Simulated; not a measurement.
# GaP2 (quartet): PBE, r2SCAN, PBE0, B3LYP, BHLYP, wB97X-V, wB97M-V, B2PLYP, RPA-PBE over vertical spin and charge gaps and displaced geometries, cc-pVDZ, part 2 of 3

Gaussian basis; cc-pVDZ, all electrons in the functionals, frozen cores in the correlation of double hybrids and RPA.

## 12. PBE0, displaced geometry v2

Contents of in.yaml:

```yaml
crystal:
  periodic: [false, false, false]
  atoms:
    - {symbol: P, position_ang: [0.084376, 0.005225, 2.198298]}
    - {symbol: Ga, position_ang: [-0.080498, 0.013599, 0.006591]}
    - {symbol: P, position_ang: [-0.003878, -0.018825, -2.204889]}
basis:
  gaussian: {orbitals: cc-pVDZ}
magnetization: {spin_polarized: true, initial_magnetization: 3}
hamiltonian: {xc: {name: PBE0}}
output: {forces: true, orbitals: {seedname: orbitals}}
```

Command:

```
$ dft run in.yaml --threads 1 --pin off --events-out ev --progress --plain --max-ram 2393MiB
```

Standard output:

```text
Functional definition: PBE0
  name "PBE0"
  cite "Adamo & Barone, J. Chem. Phys. 110, 6158 (1999) doi:10.1063/1.478522"
  cite "Perdew, Burke & Ernzerhof, Phys. Rev. Lett. 77, 3865 (1996) doi:10.1103/PhysRevLett.77.3865"
  parent pbe
  parameter a = 0.25
  parameter kappa = 0.804
  parameter beta = 0.06672455060314922
  exchange = (1 - a)*pbe_x(kappa = kappa, mu = beta*pi^2/3) + a*exact_x
  correlation = pbe_c(beta = beta)
708 factors; integrals over basis functions are off by at most 5.9e-4 eV
mean field evaluation 1: about -70937.6909 eV, gradient 8.8e0 eV
mean field evaluation 2: about -70937.6215 eV, gradient 9.7e0 eV
mean field evaluation 4: about -70938.3074 eV, gradient 1.2e0 eV
mean field evaluation 8: about -70938.3627 eV, gradient 3.6e-2 eV
mean field evaluation 16: about -70938.3627 eV, gradient 3.7e-4 eV
mean field evaluation 32: about -70938.3627 eV, gradient 8.2e-10 eV
mean field evaluation 64: about -70938.3624 eV, gradient 3.2e-3 eV
mean field -70938.36272348 eV, -2606.9367463386 hartree, gradient 1.3e-10 eV, S^2 3.818726; 8 other end points of the search recorded, 0 dependent functions left out
the calculation of the forces begins
reference -70938.36274772 eV, -2606.9367472294 hartree; 32, 29 occupied and 31, 34 virtual orbitals, 708 factors
Total energy: -70938.36274772 eV, -2606.9367472294 hartree
Atom 0 at     0.084376     0.005225     2.198298 Å, force    -0.034734     0.007923     0.235448 eV/Å
Atom 1 at    -0.080498     0.013599     0.006591 Å, force     0.083550    -0.015329    -0.144214 eV/Å
Atom 2 at    -0.003878    -0.018825    -2.204889 Å, force    -0.048816     0.007406    -0.091235 eV/Å
Dipole moment:    -0.034370     0.005644    -0.015545 e Å
```

It took 50 s on 1 thread of Intel Xeon at 2.50GHz, shared host.

From the report: ⟨S²⟩ of the determinant 3.819 (pure quartet: 3.75).

From charge 0, quartet: +0.1 kcal/mol.

## 13. B3LYP, charge 0, quartet

Contents of in.yaml:

```yaml
crystal:
  periodic: [false, false, false]
  atoms:
    - {symbol: P, position_ang: [0.000000, 0.000000, 2.203300]}
    - {symbol: Ga, position_ang: [0.000000, 0.000000, 0.000000]}
    - {symbol: P, position_ang: [0.000000, 0.000000, -2.203300]}
basis:
  gaussian: {orbitals: cc-pVDZ}
magnetization: {spin_polarized: true, initial_magnetization: 3}
hamiltonian: {xc: {name: B3LYP}}
```

Launched as before.

Standard output, shortened:

```text
Functional definition: B3LYP
  name "B3LYP"
  cite "Stephens, Devlin, Chabalowski & Frisch, J. Phys. Chem. 98, 11623 (1994) doi:10.1021/j100096a001"
  cite "Becke, Phys. Rev. A 38, 3098 (1988) doi:10.1103/PhysRevA.38.3098"
  cite "Lee, Yang & Parr, Phys. Rev. B 37, 785 (1988) doi:10.1103/PhysRevB.37.785"
  cite "Vosko, Wilk & Nusair, Can. J. Phys. 58, 1200 (1980) doi:10.1139/p80-159"
[...]
708 factors; integrals over basis functions are off by at most 5.9e-4 eV
[...]
mean field -70954.46768604 eV, -2607.5285927965 hartree, gradient 1.7e-5 eV, S^2 3.797615; 2 other end points of the search recorded, 0 dependent functions left out
reference -70954.46790396 eV, -2607.5286008047 hartree; 32, 29 occupied and 31, 34 virtual orbitals, 708 factors
Total energy: -70954.46790396 eV, -2607.5286008047 hartree
```

Run time: 10 s. Hardware: 1 thread of Intel Xeon at 2.50GHz, shared host.

From the report: ⟨S²⟩ of the determinant 3.798 (pure quartet: 3.75).

## 14. B3LYP, charge 0, sextet

in.yaml: that of step 13 with these lines changed.

```diff
@@ -8,3 +8,3 @@
   gaussian: {orbitals: cc-pVDZ}
-magnetization: {spin_polarized: true, initial_magnetization: 3}
+magnetization: {spin_polarized: true, initial_magnetization: 5}
 hamiltonian: {xc: {name: B3LYP}}
```

The command is unchanged.

Standard output, shortened:

```text
Functional definition: B3LYP
  name "B3LYP"
  cite "Stephens, Devlin, Chabalowski & Frisch, J. Phys. Chem. 98, 11623 (1994) doi:10.1021/j100096a001"
  cite "Becke, Phys. Rev. A 38, 3098 (1988) doi:10.1103/PhysRevA.38.3098"
  cite "Lee, Yang & Parr, Phys. Rev. B 37, 785 (1988) doi:10.1103/PhysRevB.37.785"
  cite "Vosko, Wilk & Nusair, Can. J. Phys. 58, 1200 (1980) doi:10.1139/p80-159"
[...]
708 factors; integrals over basis functions are off by at most 5.9e-4 eV
[...]
mean field -70951.28380534 eV, -2607.4115873388 hartree, gradient 3.3e-6 eV, S^2 8.755308; 9 other end points of the search recorded, 0 dependent functions left out
reference -70951.28401546 eV, -2607.4115950606 hartree; 33, 28 occupied and 30, 35 virtual orbitals, 708 factors
Total energy: -70951.28401546 eV, -2607.4115950606 hartree
```

Wall time 53 s (1 thread of Intel Xeon at 2.50GHz, shared host).

From the report: ⟨S²⟩ of the determinant 8.755 (pure sextet: 8.75).

From charge 0, quartet: +73.4 kcal/mol.

## 15. B3LYP, displaced geometry v1

Contents of in.yaml:

```yaml
crystal:
  periodic: [false, false, false]
  atoms:
    - {symbol: P, position_ang: [-0.015433, -0.009008, 2.224940]}
    - {symbol: Ga, position_ang: [-0.016266, -0.025151, 0.010487]}
    - {symbol: P, position_ang: [0.031698, 0.034159, -2.235427]}
basis:
  gaussian: {orbitals: cc-pVDZ}
magnetization: {spin_polarized: true, initial_magnetization: 3}
hamiltonian: {xc: {name: B3LYP}}
```

Same command.

Standard output, shortened:

```text
Functional definition: B3LYP
  name "B3LYP"
  cite "Stephens, Devlin, Chabalowski & Frisch, J. Phys. Chem. 98, 11623 (1994) doi:10.1021/j100096a001"
  cite "Becke, Phys. Rev. A 38, 3098 (1988) doi:10.1103/PhysRevA.38.3098"
  cite "Lee, Yang & Parr, Phys. Rev. B 37, 785 (1988) doi:10.1103/PhysRevB.37.785"
  cite "Vosko, Wilk & Nusair, Can. J. Phys. 58, 1200 (1980) doi:10.1139/p80-159"
[...]
708 factors; integrals over basis functions are off by at most 6.0e-4 eV
[...]
mean field -70954.47882376 eV, -2607.5290021002 hartree, gradient 2.3e-6 eV, S^2 3.800279; 7 other end points of the search recorded, 0 dependent functions left out
reference -70954.47904232 eV, -2607.5290101320 hartree; 32, 29 occupied and 31, 34 virtual orbitals, 708 factors
Total energy: -70954.47904232 eV, -2607.5290101320 hartree
```

Wall time 35 s (1 thread of Intel Xeon at 2.50GHz, shared host); peak memory 0.27 GiB.

From the report: ⟨S²⟩ of the determinant 3.800 (pure quartet: 3.75).

From charge 0, quartet: -0.3 kcal/mol.

## 16. B3LYP, displaced geometry v2

Contents of in.yaml:

```yaml
crystal:
  periodic: [false, false, false]
  atoms:
    - {symbol: P, position_ang: [0.084376, 0.005225, 2.198298]}
    - {symbol: Ga, position_ang: [-0.080498, 0.013599, 0.006591]}
    - {symbol: P, position_ang: [-0.003878, -0.018825, -2.204889]}
basis:
  gaussian: {orbitals: cc-pVDZ}
magnetization: {spin_polarized: true, initial_magnetization: 3}
hamiltonian: {xc: {name: B3LYP}}
```

Launched as before.

Standard output, shortened:

```text
Functional definition: B3LYP
  name "B3LYP"
  cite "Stephens, Devlin, Chabalowski & Frisch, J. Phys. Chem. 98, 11623 (1994) doi:10.1021/j100096a001"
  cite "Becke, Phys. Rev. A 38, 3098 (1988) doi:10.1103/PhysRevA.38.3098"
  cite "Lee, Yang & Parr, Phys. Rev. B 37, 785 (1988) doi:10.1103/PhysRevB.37.785"
  cite "Vosko, Wilk & Nusair, Can. J. Phys. 58, 1200 (1980) doi:10.1139/p80-159"
[...]
708 factors; integrals over basis functions are off by at most 5.9e-4 eV
[...]
mean field -70954.46235893 eV, -2607.5283970286 hartree, gradient 3.8e-6 eV, S^2 3.798293; 8 other end points of the search recorded, 0 dependent functions left out
reference -70954.46257614 eV, -2607.5284050109 hartree; 32, 29 occupied and 31, 34 virtual orbitals, 708 factors
Total energy: -70954.46257614 eV, -2607.5284050109 hartree
```

Wall time 40 s (1 thread of Intel Xeon at 2.50GHz, shared host).

From the report: ⟨S²⟩ of the determinant 3.798 (pure quartet: 3.75).

From charge 0, quartet: +0.1 kcal/mol.

## 17. BHLYP, charge 0, quartet

Contents of in.yaml:

```yaml
crystal:
  periodic: [false, false, false]
  atoms:
    - {symbol: P, position_ang: [0.000000, 0.000000, 2.203300]}
    - {symbol: Ga, position_ang: [0.000000, 0.000000, 0.000000]}
    - {symbol: P, position_ang: [0.000000, 0.000000, -2.203300]}
basis:
  gaussian: {orbitals: cc-pVDZ}
magnetization: {spin_polarized: true, initial_magnetization: 3}
hamiltonian: {xc: {name: BHLYP}}
```

The command is unchanged.

Standard output, shortened:

```text
Functional definition: BHLYP
  name "BHLYP"
  cite "Becke, J. Chem. Phys. 98, 1372 (1993) doi:10.1063/1.464304"
  cite "Becke, Phys. Rev. A 38, 3098 (1988) doi:10.1103/PhysRevA.38.3098"
  cite "Lee, Yang & Parr, Phys. Rev. B 37, 785 (1988) doi:10.1103/PhysRevB.37.785"
[...]
708 factors; integrals over basis functions are off by at most 5.9e-4 eV
[...]
mean field -70951.46098485 eV, -2607.4180985656 hartree, gradient 1.6e-5 eV, S^2 3.863075; 2 other end points of the search recorded, 0 dependent functions left out
reference -70951.46113353 eV, -2607.4181040294 hartree; 32, 29 occupied and 31, 34 virtual orbitals, 708 factors
Total energy: -70951.46113353 eV, -2607.4181040294 hartree
```

It took 11 s on 1 thread of Intel Xeon at 2.50GHz, shared host.

From the report: ⟨S²⟩ of the determinant 3.863 (pure quartet: 3.75).

## 18. BHLYP, charge 0, sextet

in.yaml: that of step 17 with these lines changed.

```diff
@@ -8,3 +8,3 @@
   gaussian: {orbitals: cc-pVDZ}
-magnetization: {spin_polarized: true, initial_magnetization: 3}
+magnetization: {spin_polarized: true, initial_magnetization: 5}
 hamiltonian: {xc: {name: BHLYP}}
```

Launched as before.

Standard output, shortened:

```text
Functional definition: BHLYP
  name "BHLYP"
  cite "Becke, J. Chem. Phys. 98, 1372 (1993) doi:10.1063/1.464304"
  cite "Becke, Phys. Rev. A 38, 3098 (1988) doi:10.1103/PhysRevA.38.3098"
  cite "Lee, Yang & Parr, Phys. Rev. B 37, 785 (1988) doi:10.1103/PhysRevB.37.785"
[...]
708 factors; integrals over basis functions are off by at most 5.9e-4 eV
[...]
mean field -70948.49051080 eV, -2607.3089356578 hartree, gradient 5.4e-6 eV, S^2 8.761031; 5 other end points of the search recorded, 0 dependent functions left out
reference -70948.49065961 eV, -2607.3089411263 hartree; 33, 28 occupied and 30, 35 virtual orbitals, 708 factors
Total energy: -70948.49065961 eV, -2607.3089411263 hartree
```

It took 28 s on 1 thread of Intel Xeon at 2.50GHz, shared host.

From the report: ⟨S²⟩ of the determinant 8.761 (pure sextet: 8.75).

From charge 0, quartet: +68.5 kcal/mol.

## 19. wB97X-V, charge 0, quartet

in.yaml: that of step 18 with these lines changed.

```diff
@@ -8,3 +8,3 @@
   gaussian: {orbitals: cc-pVDZ}
-magnetization: {spin_polarized: true, initial_magnetization: 5}
-hamiltonian: {xc: {name: BHLYP}}
+magnetization: {spin_polarized: true, initial_magnetization: 3}
+hamiltonian: {xc: {name: wB97X-V}}
```

The command is unchanged.

Standard output, shortened:

```text
Functional definition: wB97X-V
  name "wB97X-V"
  cite "Mardirossian & Head-Gordon, Phys. Chem. Chem. Phys. 16, 9904 (2014) doi:10.1039/C3CP54374A"
  cite "Becke, J. Chem. Phys. 107, 8554 (1997) doi:10.1063/1.475007"
  cite "Vydrov & Van Voorhis, J. Chem. Phys. 133, 244103 (2010) doi:10.1063/1.3521275"
[...]
      + integral(e_c_pw_opposite_spin*poly(b97_u_opposite, cos0, cos1)) + vv10(b, c)
708 factors; integrals over basis functions are off by at most 5.9e-4 eV
183 factors; integrals over basis functions are off by at most 8.3e-6 eV
[...]
mean field -70943.79381543 eV, -2607.1363352866 hartree, gradient 1.4e-5 eV, S^2 3.866228; 4 other end points of the search recorded, 0 dependent functions left out
reference -70943.79381474 eV, -2607.1363352610 hartree; 32, 29 occupied and 31, 34 virtual orbitals, 708 factors
Total energy: -70943.79381474 eV, -2607.1363352610 hartree
```

It took 31 s on 1 thread of Intel Xeon at 2.50GHz, shared host; peak memory 0.29 GiB.

From the report: ⟨S²⟩ of the determinant 3.866 (pure quartet: 3.75).

## 20. wB97X-V, displaced geometry v2

Contents of in.yaml:

```yaml
crystal:
  periodic: [false, false, false]
  atoms:
    - {symbol: P, position_ang: [0.084376, 0.005225, 2.198298]}
    - {symbol: Ga, position_ang: [-0.080498, 0.013599, 0.006591]}
    - {symbol: P, position_ang: [-0.003878, -0.018825, -2.204889]}
basis:
  gaussian: {orbitals: cc-pVDZ}
magnetization: {spin_polarized: true, initial_magnetization: 3}
hamiltonian: {xc: {name: wB97X-V}}
```

Launched as before.

Standard output, shortened:

```text
Functional definition: wB97X-V
  name "wB97X-V"
  cite "Mardirossian & Head-Gordon, Phys. Chem. Chem. Phys. 16, 9904 (2014) doi:10.1039/C3CP54374A"
  cite "Becke, J. Chem. Phys. 107, 8554 (1997) doi:10.1063/1.475007"
  cite "Vydrov & Van Voorhis, J. Chem. Phys. 133, 244103 (2010) doi:10.1063/1.3521275"
[...]
      + integral(e_c_pw_opposite_spin*poly(b97_u_opposite, cos0, cos1)) + vv10(b, c)
708 factors; integrals over basis functions are off by at most 5.9e-4 eV
183 factors; integrals over basis functions are off by at most 8.0e-6 eV
[...]
mean field -70943.78688341 eV, -2607.1360805393 hartree, gradient 3.0e-6 eV, S^2 3.867725; 6 other end points of the search recorded, 0 dependent functions left out
reference -70943.78688271 eV, -2607.1360805137 hartree; 32, 29 occupied and 31, 34 virtual orbitals, 708 factors
Total energy: -70943.78688271 eV, -2607.1360805137 hartree
```

Run time: 2.5 min. Hardware: 1 thread of Intel Xeon at 2.50GHz, shared host; peak memory 0.32 GiB.

From the report: ⟨S²⟩ of the determinant 3.868 (pure quartet: 3.75).

From charge 0, quartet: +0.2 kcal/mol.

## 21. wB97M-V, charge 0, quartet

Contents of in.yaml:

```yaml
crystal:
  periodic: [false, false, false]
  atoms:
    - {symbol: P, position_ang: [0.000000, 0.000000, 2.203300]}
    - {symbol: Ga, position_ang: [0.000000, 0.000000, 0.000000]}
    - {symbol: P, position_ang: [0.000000, 0.000000, -2.203300]}
basis:
  gaussian: {orbitals: cc-pVDZ}
magnetization: {spin_polarized: true, initial_magnetization: 3}
hamiltonian: {xc: {name: wB97M-V}}
output: {orbitals: {seedname: orbitals}}
```

Same command.

Standard output, shortened:

```text
Functional definition: wB97M-V
  name "wB97M-V"
  cite "Mardirossian & Head-Gordon, J. Chem. Phys. 144, 214110 (2016) doi:10.1063/1.4952647"
  cite "Becke, J. Chem. Phys. 107, 8554 (1997) doi:10.1063/1.475007"
  cite "Vydrov & Van Voorhis, J. Chem. Phys. 133, 244103 (2010) doi:10.1063/1.3521275"
  # Of w^i u^j: cxij and so on, Table III.
[...]
  gx(w, u) = 1 - cx + cx01*u + cx10*w
[...]
708 factors; integrals over basis functions are off by at most 5.9e-4 eV
183 factors; integrals over basis functions are off by at most 8.3e-6 eV
[...]
mean field -70948.09753937 eV, -2607.2944942243 hartree, gradient 1.1e-5 eV, S^2 3.841932; 4 other end points of the search recorded, 0 dependent functions left out
reference -70948.09757379 eV, -2607.2944954889 hartree; 32, 29 occupied and 31, 34 virtual orbitals, 708 factors
Total energy: -70948.09757379 eV, -2607.2944954889 hartree
```

It took 33 s on 1 thread of Intel Xeon at 2.50GHz, shared host; peak memory 0.31 GiB.

From the report: ⟨S²⟩ of the determinant 3.842 (pure quartet: 3.75).

## 22. wB97M-V, charge 0, sextet

in.yaml: that of step 21 with these lines changed.

```diff
@@ -8,4 +8,4 @@
   gaussian: {orbitals: cc-pVDZ}
-magnetization: {spin_polarized: true, initial_magnetization: 3}
+magnetization: {spin_polarized: true, initial_magnetization: 5}
 hamiltonian: {xc: {name: wB97M-V}}
-output: {orbitals: {seedname: orbitals}}
+output: {forces: true, orbitals: {seedname: orbitals}}
```

Same command.

Standard output:

```text
Functional definition: wB97M-V
  name "wB97M-V"
  cite "Mardirossian & Head-Gordon, J. Chem. Phys. 144, 214110 (2016) doi:10.1063/1.4952647"
  cite "Becke, J. Chem. Phys. 107, 8554 (1997) doi:10.1063/1.475007"
  cite "Vydrov & Van Voorhis, J. Chem. Phys. 133, 244103 (2010) doi:10.1063/1.3521275"
  # Of w^i u^j: cxij and so on, Table III.
  parameter omega = 0.3/bohr
  parameter cx = 0.15
  parameter cx01 = 1.007
  parameter cx10 = 0.259
  parameter css00 = 0.443
  parameter css04 = -1.437
  parameter css10 = -4.535
  parameter css20 = -3.390
  parameter css43 = 4.278
  parameter cos00 = 1.000
  parameter cos10 = 1.358
  parameter cos20 = 2.924
  parameter cos21 = -8.812
  parameter cos60 = -1.390
  parameter cos61 = 9.142
  parameter b = 6.0
  parameter c = 0.01
  gx(w, u) = 1 - cx + cx01*u + cx10*w
  gss(w, u) = css00 + css04*u^4 + css10*w + css20*w^2 + css43*w^4*u^3
  gos(w, u) = cos00 + cos10*w + (cos20 + cos21*u)*w^2 + (cos60 + cos61*u)*w^6
  exchange = spin_sum(e_x_unif_sr(omega)*gx(b97_w, b97_u_x)) + cx*exact_x_sr(omega) + exact_x_lr(omega)
  correlation = spin_sum(e_c_pw_mod_same_spin*gss(b97_w, b97_u_same))
      + integral(e_c_pw_mod_opposite_spin*gos(b97_w_opposite, b97_u_opposite)) + vv10(b, c)
708 factors; integrals over basis functions are off by at most 5.9e-4 eV
183 factors; integrals over basis functions are off by at most 8.3e-6 eV
mean field evaluation 1: about -70944.6596 eV, gradient 6.7e0 eV
mean field evaluation 2: about -70944.9701 eV, gradient 3.2e0 eV
mean field evaluation 4: about -70945.0465 eV, gradient 2.1e-1 eV
mean field evaluation 8: about -70945.0682 eV, gradient 3.0e-2 eV
mean field evaluation 16: about -70945.0836 eV, gradient 3.4e-1 eV
mean field evaluation 32: about -70945.1025 eV, gradient 1.6e-5 eV
mean field -70945.10249611 eV, -2607.1844284145 hartree, gradient 6.9e-7 eV, S^2 8.756670; 6 other end points of the search recorded, 0 dependent functions left out
the calculation of the forces begins
reference -70945.10252964 eV, -2607.1844296468 hartree; 33, 28 occupied and 30, 35 virtual orbitals, 708 factors
WARN: the results are in doubt because the forces break the atoms' symmetry
Total energy: -70945.10252964 eV, -2607.1844296468 hartree
Atom 0 at     0.000000     0.000000     2.203300 Å, force     0.851467    -0.529836     3.310496 eV/Å
Atom 1 at     0.000000     0.000000     0.000000 Å, force    -1.702933     1.059672     0.000000 eV/Å
Atom 2 at     0.000000     0.000000    -2.203300 Å, force     0.851467    -0.529836    -3.310496 eV/Å
Dipole moment:     0.233460    -0.145273     0.000000 e Å
In doubt: the forces break the atoms' symmetry
```

Wall time 2 min (1 thread of Intel Xeon at 2.50GHz, shared host); peak memory 0.33 GiB.

From the report: ⟨S²⟩ of the determinant 8.757 (pure sextet: 8.75). Mind the lines of doubt at the end of the log.

From charge 0, quartet: +69.1 kcal/mol.

(Continued in part 3 of 3.)
